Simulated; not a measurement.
# Ti3Ag: stress in a strained cell

Aim: deform Ti3Ag (equal xy, yz and zx engineering shear strains of -1 %) and compute stress, forces and field gradients with LAPW, PAW and all-electron datasets made for the crystal.

Computed with an electronic-structure code (DFT LDA, scalar-relativistic, unless a step's input says otherwise).

## Step 1: The structure to begin with

It takes space group P4/mmm (No. 123, tetragonal). Conventional cell: a = 4.187 Å, b = 4.187 Å, c = 3.950 Å, α = 90.00°, β = 90.00°, γ = 90.00°. Around Ti (site symmetry mmm) lie 8 Ti at 2.88 to 2.96 Å and 4 Ag at 2.88 Å. Around Ti (site symmetry 4/mmm) lie 8 Ti at 2.88 Å and 4 Ag at 2.96 Å. Ag (site symmetry 4/mmm) is surrounded by 12 Ti at 2.88 to 2.96 Å.

As a file:

```xyz
4
Lattice="4.1870 0.0000 0.0000 0.0000 4.1870 0.0000 0.0000 0.0000 3.9500" Properties=species:S:1:pos:R:3 pbc="T T T"
Ti    0.0000    2.0935    1.9750
Ti    2.0935    0.0000    1.9750
Ti    2.0935    2.0935    0.0000
Ag    0.0000    0.0000    0.0000
```

Atoms are numbered in the order of the input: Ti1, Ti2, Ti3, Ag4.

## Step 2: After the deformation

Space group P4/mmm before, C2/m after.

## Step 3: Full-potential LAPW

input.yaml

```yaml
crystal:
  lattice:
    - [4.187, -0.020935, -0.020935]
    - [-0.020935, 4.187, -0.020935]
    - [-0.01975, -0.01975, 3.95]
  atoms:
    - { symbol: Ti, position: [0.0, 0.5, 0.5] }
    - { symbol: Ti, position: [0.5, 0.0, 0.5] }
    - { symbol: Ti, position: [0.5, 0.5, 0.0] }
    - { symbol: Ag, position: [0.0, 0.0, 0.0] }
kpoints:
  mp_grid: { grid: [9, 9, 9] }
  band_path:
    path:
      - [0.0, 0.0, 0.0]
      - [0.0, 0.0, 0.5]
      - [-0.499694674, 0.499694674, 0.5]
      - [-0.500305326, -0.499694674, 0.5]
      - [-0.5, -0.5, 0.5]
      - [0.0, 0.0, 0.0]
      - [-0.5, 0.5, 0.0]
      - [-0.5, 0.0, 0.5]
      - [0.0, 0.0, 0.0]
    npoints: 5
scf:
  occupations: { method: fermi_dirac, width: 0.08 }
hamiltonian:
  xc: lda
  pseudopotentials: { kind: all_electron, lapw: { basis_error: 0.0005 } }
output:
  forces: true
  stress: true
  eigenvalues: true
```

Launch:

```
> dft run input.yaml --threads 1 --pin off --max-ram 4096MiB --backend cpu --events-out ev --progress --plain --runs-dir out
```

Output (excerpt; [...] marks lines left out):

```text
LAPW: plane waves up to 8.119 Å⁻¹, error target 5.0e-4 eV per atom; small_component_spin mean_spin; Ti in spheres of 1.402 Å, 12 of its electrons in bands, Dirac shells []; Ag in spheres of 1.462 Å, 19 of its electrons in bands, Dirac shells []
[...]
Pseudopotentials: kind: all_electron
Pseudopotential: Ti, LAPW, valence charge 12, Koelling and Harmon's equation, gaussian nucleus
Pseudopotential: Ag, LAPW, valence charge 19, Koelling and Harmon's equation, gaussian nucleus
Functional definition: SPW92
[...]
Crystal: 4 atoms, lattice volume = 69.242 Å³
Basis set: ecut = 251.16174096099596 eV, 623 PW (Γ), exchange–correlation at level 2
Bands: 33, of which v1, the nominal top of the filled ones, is band 28 counted from 1 (27 counted from 0)
Symmetry: 4 space group operations
Space group: C2/m (ITA 12), of the structure as read, at distance tolerance 4.1e-5 Å
k-points: 205 of 729
[...]
SCF iter   1: F=—  HF=-214078.689842 eV  |F-HF|=—  |Δ(HF+E_count)|=         —  Δρ=5.14e-2  dr2=4.68e0  ethr=8.50e-3  ⟨swp⟩=2.0  Hψ=51250  notcnv=0
[...]
the basis was enlarged: its passes take 477.0 KiB over the memory plan, 1 of 1 planned eigensolver slots
[...]
SCF iter  13: F=-214075.931877 eV  HF=-214075.931877 eV  |F-HF|=1.19e-7  |Δ(HF+E_count)|=   9.72e-8  Δρ=6.06e-6  dr2=6.00e-8  ethr=6.08e-10  ⟨swp⟩=2.0  Hψ=21713  notcnv=0
[...]
NSCF: frozen V_eff on 41 k-points
SCF converged after 13 iterations
Free energy (F): -214075.931877 eV
[...]
E sigma→0 (E₀):  -214075.854114 eV
Entropy (-TS):   -0.155525 eV (-38.881 meV/atom)
Fermi energy:    14.636715 eV
[...]
--- Forces (eV/Å), atoms counted from 1 ---
  atom   1  Ti     0.00000000     0.00000000    -0.00000000
  atom   2  Ti     0.00000000     0.00000000     0.00000000
  atom   3  Ti    -0.00000000    -0.00000000     0.00000000
  atom   4  Ag     0.00000000     0.00000000     0.00000000
[...]
--- Stress (GPa, compression-positive) ---
      -10.588770       0.225611       0.184614
        0.225611     -10.588770       0.184614
        0.184614       0.184614      -8.436261
  P = ⅓ Tr σ = -9.8713 GPa (-98.713 kbar)
--- Band table (eV; the first three rows and the last of 205) ---
[...]
```

Wall time 2.9 min (1 thread of Arm Neoverse V2, shared host); peak memory 1.3 GiB.

In short: pressure -9.87 GPa; no gap.

## Step 4: Frozen-core PAW

input.yaml

```yaml
crystal:
  lattice:
    - [4.187, -0.020935, -0.020935]
    - [-0.020935, 4.187, -0.020935]
    - [-0.01975, -0.01975, 3.95]
  atoms:
    - { symbol: Ti, position: [0.0, 0.5, 0.5] }
    - { symbol: Ti, position: [0.5, 0.0, 0.5] }
    - { symbol: Ti, position: [0.5, 0.5, 0.0] }
    - { symbol: Ag, position: [0.0, 0.0, 0.0] }
kpoints:
  mp_grid: { grid: [9, 9, 9] }
scf:
  occupations: { method: fermi_dirac, width: 0.08 }
hamiltonian:
  xc: lda
  pseudopotentials: { kind: paw }
output:
  forces: true
  stress: true
  eigenvalues: true
  efg: { contact_densities: true }
  write_density: true
  write_potential: true
  elf: true
  volumetric_format: npy
```

Launch:

```
> dft run input.yaml --threads 1 --pin off --max-ram 4096MiB --backend cpu --events-out ev --progress --plain --runs-dir out
```

Output:

```text
Ag: output.efg is read without spin–orbit coupling, which moves field gradients at and beside such atoms by some per cent and up to a factor of two; PAW files take it under magnetization.noncollinear and magnetization.spin_orbit
Engine: dft
Pseudopotentials: kind: paw
Pseudopotential: Ti, paw, valence charge 12, recommended cutoff 420 eV (normal)
Pseudopotential: Ag, paw, valence charge 19, recommended cutoff 420 eV (normal)
Functional definition: SPW92
  exchange = slater_x
  correlation = pw_c
Crystal: 4 atoms, lattice volume = 69.242 Å³
Basis set: ecut = 420 eV, 1331 PW (Γ)
Bands: 33, of which v1, the nominal top of the filled ones, is band 28 counted from 1 (27 counted from 0)
Symmetry: 4 space group operations
Space group: C2/m (ITA 12), of the structure as read, at distance tolerance 4.1e-5 Å
k-points: 205 of 729
Non-local potential: Ti, projectors of the file, l = 0: 3, l = 1: 2, l = 2: 3, l = 3: 1
Non-local potential: Ag, projectors of the file, l = 0: 3, l = 1: 2, l = 2: 2, l = 3: 1
PAW form: soft (Blöchl's): semilocal exchange-correlation on the pseudo side does not see the compensation charge
PAW frozen core: Ti, regenerated for the run's functional, and the local potential with it (the file was generated under x = pbe(κ = 0.804, μ = 0.2195149727645171), c = pbe(β = 0.06672455060314922))
PAW frozen core: Ag, regenerated for the run's functional, and the local potential with it (the file was generated under x = pbe(κ = 0.804, μ = 0.2195149727645171), c = pbe(β = 0.06672455060314922))
PAW one-centre angular grid: Ti, 590 points (default); XC on 64 Gauss nodes
PAW one-centre angular grid: Ag, 590 points (default); XC on 64 Gauss nodes
Initial density: superposition of atomic densities (neutral atoms: chi_scale 0, normalization atom), corrected by the library's trained network
Initial wavefunctions: pseudopotential atomic-orbital guess
Functional: x = slater, c = lda
SCF iter   1: F=—  HF=-14808.757235 eV  |F-HF|=—  |Δ(HF+E_count)|=         —  Δρ=9.26e-3  dr2=5.78e-2  ethr=1.77e-3  ⟨swp⟩=3.1  Hψ=20453  notcnv=0
preconditioner: auto → Kerker (q_TF=auto, 2.626 Å⁻¹)  [metal: Δε(μ)=0.003 eV  Ē_g=4.086 eV  σ=0.080 eV  W_gap=0.01  n_scr=18 (ndim 8)  ℏωp=21.4 eV  f_vac=0.000  D(μ)=7.57/eV (n_scr^D=92)]
SCF iter   2: F=—  HF=-14808.747886 eV  |F-HF|=—  |Δ(HF+E_count)|=   9.35e-3  Δρ=3.53e-3  dr2=6.99e-3  ethr=1.05e-4  ⟨swp⟩=2.0  Hψ=10644  notcnv=0
SCF iter   3: F=—  HF=-14808.746682 eV  |F-HF|=—  |Δ(HF+E_count)|=   1.20e-3  Δρ=1.19e-3  dr2=8.18e-4  ethr=1.27e-5  ⟨swp⟩=2.0  Hψ=8192  notcnv=0
SCF iter   4: F=—  HF=-14808.746521 eV  |F-HF|=—  |Δ(HF+E_count)|=   1.61e-4  Δρ=2.63e-4  dr2=5.51e-5  ethr=1.49e-6  ⟨swp⟩=2.0  Hψ=8466  notcnv=0
SCF iter   5: F=—  HF=-14808.746501 eV  |F-HF|=—  |Δ(HF+E_count)|=   2.00e-5  Δρ=7.08e-5  dr2=3.46e-6  ethr=1.00e-7  ⟨swp⟩=2.7  Hψ=11086  notcnv=0
SCF iter   6: F=—  HF=-14808.746501 eV  |F-HF|=—  |Δ(HF+E_count)|=   6.42e-7  Δρ=1.68e-5  dr2=1.98e-7  ethr=6.28e-9  ⟨swp⟩=2.0  Hψ=8038  notcnv=0
SCF iter   7: F=-14808.746500 eV  HF=-14808.746500 eV  |F-HF|=6.99e-9  |Δ(HF+E_count)|=   3.39e-8  Δρ=3.98e-6  dr2=1.10e-8  ethr=1.82e-10  ⟨swp⟩=8.1  Hψ=39911  notcnv=0
SCF 1 converged in 7 iterations: F = -14808.746500 eV  dr2 = 1.10e-8
SCF converged after 7 iterations
Free energy (F): -14808.746500 eV
Harris-Foulkes:  -14808.746500 eV  (|F-HF|=6.99e-9)
Internal energy: -14808.590865 eV  (E = F + TS)
E sigma→0 (E₀):  -14808.668683 eV
Entropy (-TS):   -0.155635 eV (-38.909 meV/atom)
Fermi energy:    13.969850 eV
--- Per-component energies (eV) ---
  E_band       = -745.870253
  E_kinetic    = 1341.213679
  E_local      = -4935.304408  (includes V_loc(G=0)·N_el)
  E_nonlocal   = 120.012815
  E_hartree    = 2125.284109
  E_xc         = -473.633773
  E_vxc        = -599.481393  (∫ρ·V_xc dr)
  E_paw        = -6763.903532  (= ΣΔE_a)
  E_vpaw       = -922.874629  (= ΣTr[D̂ρ^β])
  E_aug_tail   = 0.000563  (compensation charges beyond the density's cutoff)
  E_ewald      = -6223.962978
  E_core_change = 1.702658  (= ΣΔE_core)
  E_smearing   = -0.155635  (= −TS)
  E_closure    = 0.000000  (closes the sum)
  Σ components = -14808.746500   (vs F -14808.746500, Δ=0.00e0)
--- Forces (eV/Å), atoms counted from 1 ---
  atom   1  Ti     0.00000000     0.00000000     0.00000000
  atom   2  Ti     0.00000000    -0.00000000     0.00000000
  atom   3  Ti     0.00000000     0.00000000    -0.00000000
  atom   4  Ag     0.00000000     0.00000000    -0.00000000
  max |Σ_I F_I| component: 5.05e-29 eV/Å
--- Stress (GPa, compression-positive) ---
      -10.584278       0.225544       0.185326
        0.225544     -10.584278       0.185326
        0.185326       0.185326      -8.430394
  P = ⅓ Tr σ = -9.8663 GPa (-98.663 kbar)
--- PAW observables at the nuclei: V_zz in 10²¹ V/m², potentials from the cell's mean, atoms counted from 1 ---
  atom   1  Ti V_zz =    -0.179449   η = 0.7366   by run symmetry: allowed
            electrostatic potential = -2532.103521 V   contact ρ = 56423.523455 e/Å³
  atom   2  Ti V_zz =    -0.179449   η = 0.7366   by run symmetry: allowed
            electrostatic potential = -2532.103521 V   contact ρ = 56423.523455 e/Å³
  atom   3  Ti V_zz =    -1.055982   η = 0.1527   by run symmetry: allowed
            electrostatic potential = -2532.192352 V   contact ρ = 56423.812197 e/Å³
  atom   4  Ag V_zz =    +0.627008   η = 0.0583   by run symmetry: allowed
            electrostatic potential = -7478.554331 V   contact ρ = 944600.648384 e/Å³
--- Band table (eV; the first three rows and the last of 205) ---
  k-point 0: bands = ["-78.3684", "-42.2019", "-42.1063", "-42.0075", "-41.8802", "-41.8677", "-41.8671", "-18.9301", "-18.9239", "-18.9037", "-18.7018", "-18.6734", "-18.6601", "-18.4467", "-18.4436", "-18.3839", "7.3449", "8.4504", "8.4948", "8.8386", "8.8450", "8.8596", "11.1981", "13.4097", "13.4310", "13.5114", "13.7292", "14.0081", "16.0756", "16.0884", "16.1737", "16.1859", "16.2596"]
  k-point 1: bands = ["-78.3684", "-42.2003", "-42.1062", "-42.0107", "-41.8793", "-41.8677", "-41.8665", "-18.9216", "-18.9150", "-18.8942", "-18.7036", "-18.6724", "-18.6599", "-18.4568", "-18.4530", "-18.3985", "7.4867", "8.5109", "8.5312", "8.8582", "8.8657", "8.8763", "11.2773", "13.4236", "13.4375", "13.5099", "13.8021", "13.8530", "15.4360", "15.4567", "16.1833", "16.5929", "16.6042"]
  k-point 2: bands = ["-78.3684", "-42.1961", "-42.1060", "-42.0186", "-41.8775", "-41.8676", "-41.8645", "-18.8988", "-18.8910", "-18.8671", "-18.7082", "-18.6690", "-18.6588", "-18.4845", "-18.4786", "-18.4383", "7.8889", "8.6238", "8.6875", "8.9088", "8.9201", "8.9207", "11.4728", "13.3361", "13.4328", "13.4383", "13.4950", "14.0174", "14.8871", "14.9162", "15.9657", "16.0712", "16.4547"]
  k-point 204: bands = ["-78.3683", "-42.1432", "-42.1369", "-42.0338", "-41.8807", "-41.8678", "-41.8674", "-19.0077", "-18.9183", "-18.9144", "-18.9099", "-18.5855", "-18.4946", "-18.4856", "-18.4756", "-18.3453", "8.5874", "8.5900", "8.6339", "9.2607", "9.3795", "10.4019", "12.6542", "12.8779", "13.0435", "14.0090", "14.0793", "14.1392", "14.4131", "14.6139", "14.7530", "14.8312", "16.1259"]
```

Wall time 30 s (1 thread of Arm Neoverse V2, shared host); peak memory 0.6 GiB.

Result: pressure -9.87 GPa; no gap; Vzz Ti1 -0.18 (η = 0.74), Ti3 -1.06 (η = 0.15), Ag4 0.63 (η = 0.06) (10²¹ V/m²).

The fields are shown in the conventional cell of this run's space group, carried over from its grid by interpolation.

Density in a lattice plane of the grid's cell (edges 5.89 and 5.95 Å, at 0.000 of the third edge), which holds Ti and Ag.

Ten even steps from '0' (0.13 e/Å³) to '9' (21.16 e/Å³):
```
753000000013331000000035
221000000001110000000012
000000000000000000000000
000000000000000000000000
000000000000000000000000
000000000000000000000000
000000000000000000000000
110000000012221000000001
331000000035753000000013
442000000147974100000024
331000000035753000000013
110000000012221000000001
000000000000000000000000
000000000000000000000000
000000000000000000000000
000000000000000000000000
000000000000000000000000
221000000001110000000012
753000000013331000000035
974100000024442000000147
```
Columns run along the first of these edges and rows up along the second, over one cell in 24 and 20 even steps from the bottom left corner. Atoms in the plane (fractional): Ti at (0.00, 0.50), Ti at (0.50, 1.00), Ag at (0.00, 0.00), Ag at (0.50, 0.50).

ELF in the same plane.

Ten even steps from '0' (0.00) to '9' (0.87):
```
876423311465356411332467
654323320146764102332345
333234431112321113443233
223344443211111234444332
333344544333333344544333
111234444332223344443211
321113443233333234431112
764102332345654323320146
356411332467876423311465
026511333579997533311562
356411332467876423311465
764102332345654323320146
321113443233333234431112
111234444332223344443211
333344544333333344544333
223344443211111234444332
333234431112321113443233
654323320146764102332345
876423311465356411332467
997533311562026511333579
```
Columns run along the first of these edges and rows up along the second, over one cell in 24 and 20 even steps from the bottom left corner. Atoms in the plane (fractional): Ti at (0.00, 0.50), Ti at (0.50, 1.00), Ag at (0.00, 0.00), Ag at (0.50, 0.50).

Both are smooth fields of the valence electrons: close to the nuclei they are not physical.

Outside the cores ELF peaks at 0.67 between the atoms, 2.0 Å from Ti.

## Step 5: Datasets made for this crystal

input.yaml: that of step 4 with these lines changed.

```diff
@@ -16,3 +16,3 @@
   xc: lda
-  pseudopotentials: { kind: paw }
+  pseudopotentials: { kind: all_electron, datasets: crystal }
 output:
@@ -22,5 +22 @@
   efg: { contact_densities: true }
-  write_density: true
-  write_potential: true
-  elf: true
-  volumetric_format: npy
```

Launch:

```
> dft run input.yaml --threads 1 --pin off --max-ram 4096MiB --backend cpu --events-out ev --progress --plain --runs-dir out
```

Output (excerpt; [...] marks lines left out):

```text
[...]
band count auto-derived: 41 (N_el = 55.0; filled up to band 28; 33 by the electrons, moments and atoms)
Ag: output.efg is read without spin–orbit coupling, which moves field gradients at and beside such atoms by some per cent and up to a factor of two; PAW files take it under magnetization.noncollinear and magnetization.spin_orbit
[...]
Pseudopotentials: kind: all_electron
Pseudopotential: Ti, paw, valence charge 12, recommended cutoff 260 eV (normal), Koelling and Harmon's equation, gaussian nucleus
Pseudopotential: Ag, paw, valence charge 19, recommended cutoff 260 eV (normal), Koelling and Harmon's equation, gaussian nucleus
Functional definition: SPW92
[...]
Crystal: 4 atoms, lattice volume = 69.242 Å³
Basis set: ecut = 260 eV, 677 PW (Γ)
Bands: 41, of which v1, the nominal top of the filled ones, is band 28 counted from 1 (27 counted from 0)
Symmetry: 4 space group operations
[...]
--- Stress (GPa, compression-positive) ---
      -10.585653       0.225721       0.184695
        0.225721     -10.585653       0.184695
        0.184695       0.184695      -8.432896
  P = ⅓ Tr σ = -9.8681 GPa (-98.681 kbar)
--- PAW observables at the nuclei: V_zz in 10²¹ V/m², potentials from the cell's mean, atoms counted from 1 ---
  atom   1  Ti V_zz =    -0.239471   η = 0.3788   by run symmetry: allowed
            electrostatic potential = -2529.067706 V   contact ρ = 56470.041766 e/Å³
  atom   2  Ti V_zz =    -0.239471   η = 0.3788   by run symmetry: allowed
            electrostatic potential = -2529.067706 V   contact ρ = 56470.041764 e/Å³
  atom   3  Ti V_zz =    -1.177519   η = 0.1391   by run symmetry: allowed
            electrostatic potential = -2529.164183 V   contact ρ = 56470.323707 e/Å³
  atom   4  Ag V_zz =    +0.626172   η = 0.0649   by run symmetry: allowed
            electrostatic potential = -7474.492861 V   contact ρ = 944581.492186 e/Å³
--- Band table (eV; the first three rows and the last of 205) ---
[...]
```

Run time: 91 s. Hardware: 1 thread of Arm Neoverse V2, shared host; peak memory 1.3 GiB.

Read from it: pressure -9.87 GPa; no gap; Vzz Ti1 -0.24 (η = 0.38), Ti3 -1.18 (η = 0.14), Ag4 0.63 (η = 0.06) (10²¹ V/m²).

## Step 6: Side by side

Stress (GPa, compression positive):

| method | xx | yy | zz | yz | xz | xy |
| --- | --- | --- | --- | --- | --- | --- |
| LAPW | -10.59 | -10.59 | -8.44 | 0.18 | 0.18 | 0.23 |
| PAW | -10.58 | -10.58 | -8.43 | 0.19 | 0.19 | 0.23 |
| crystal datasets | -10.59 | -10.59 | -8.43 | 0.18 | 0.18 | 0.23 |

| method | pressure (GPa) | Vzz Ti1 (10²¹ V/m²) | Vzz Ti3 (10²¹ V/m²) | Vzz Ag4 (10²¹ V/m²) | SCF cycles, by the record's count |
| --- | --- | --- | --- | --- | --- |
| LAPW | -9.87 | – | – | – | 13 |
| PAW | -9.87 | -0.18 | -1.06 | 0.63 | 7 |
| crystal datasets | -9.87 | -0.24 | -1.18 | 0.63 | 14 |

## Step 7: What came out

| quantity | value |
| --- | --- |
| pressure | LAPW -9.87, PAW -9.87, crystal datasets -9.87 GPa |
| largest shear or deviatoric stress (LAPW) | 1.44 GPa |

The largest part of the stress beyond the pressure is 1.44 GPa in size, in the zz component; the atoms are carried along and not relaxed. No run of the undeformed cell stands beside it, so pressure and stress hold what the given cell had before the change, as far as its symmetry allows. PAW: stress within 0.01 GPa of LAPW. Crystal datasets: stress within 0.01 GPa of LAPW.
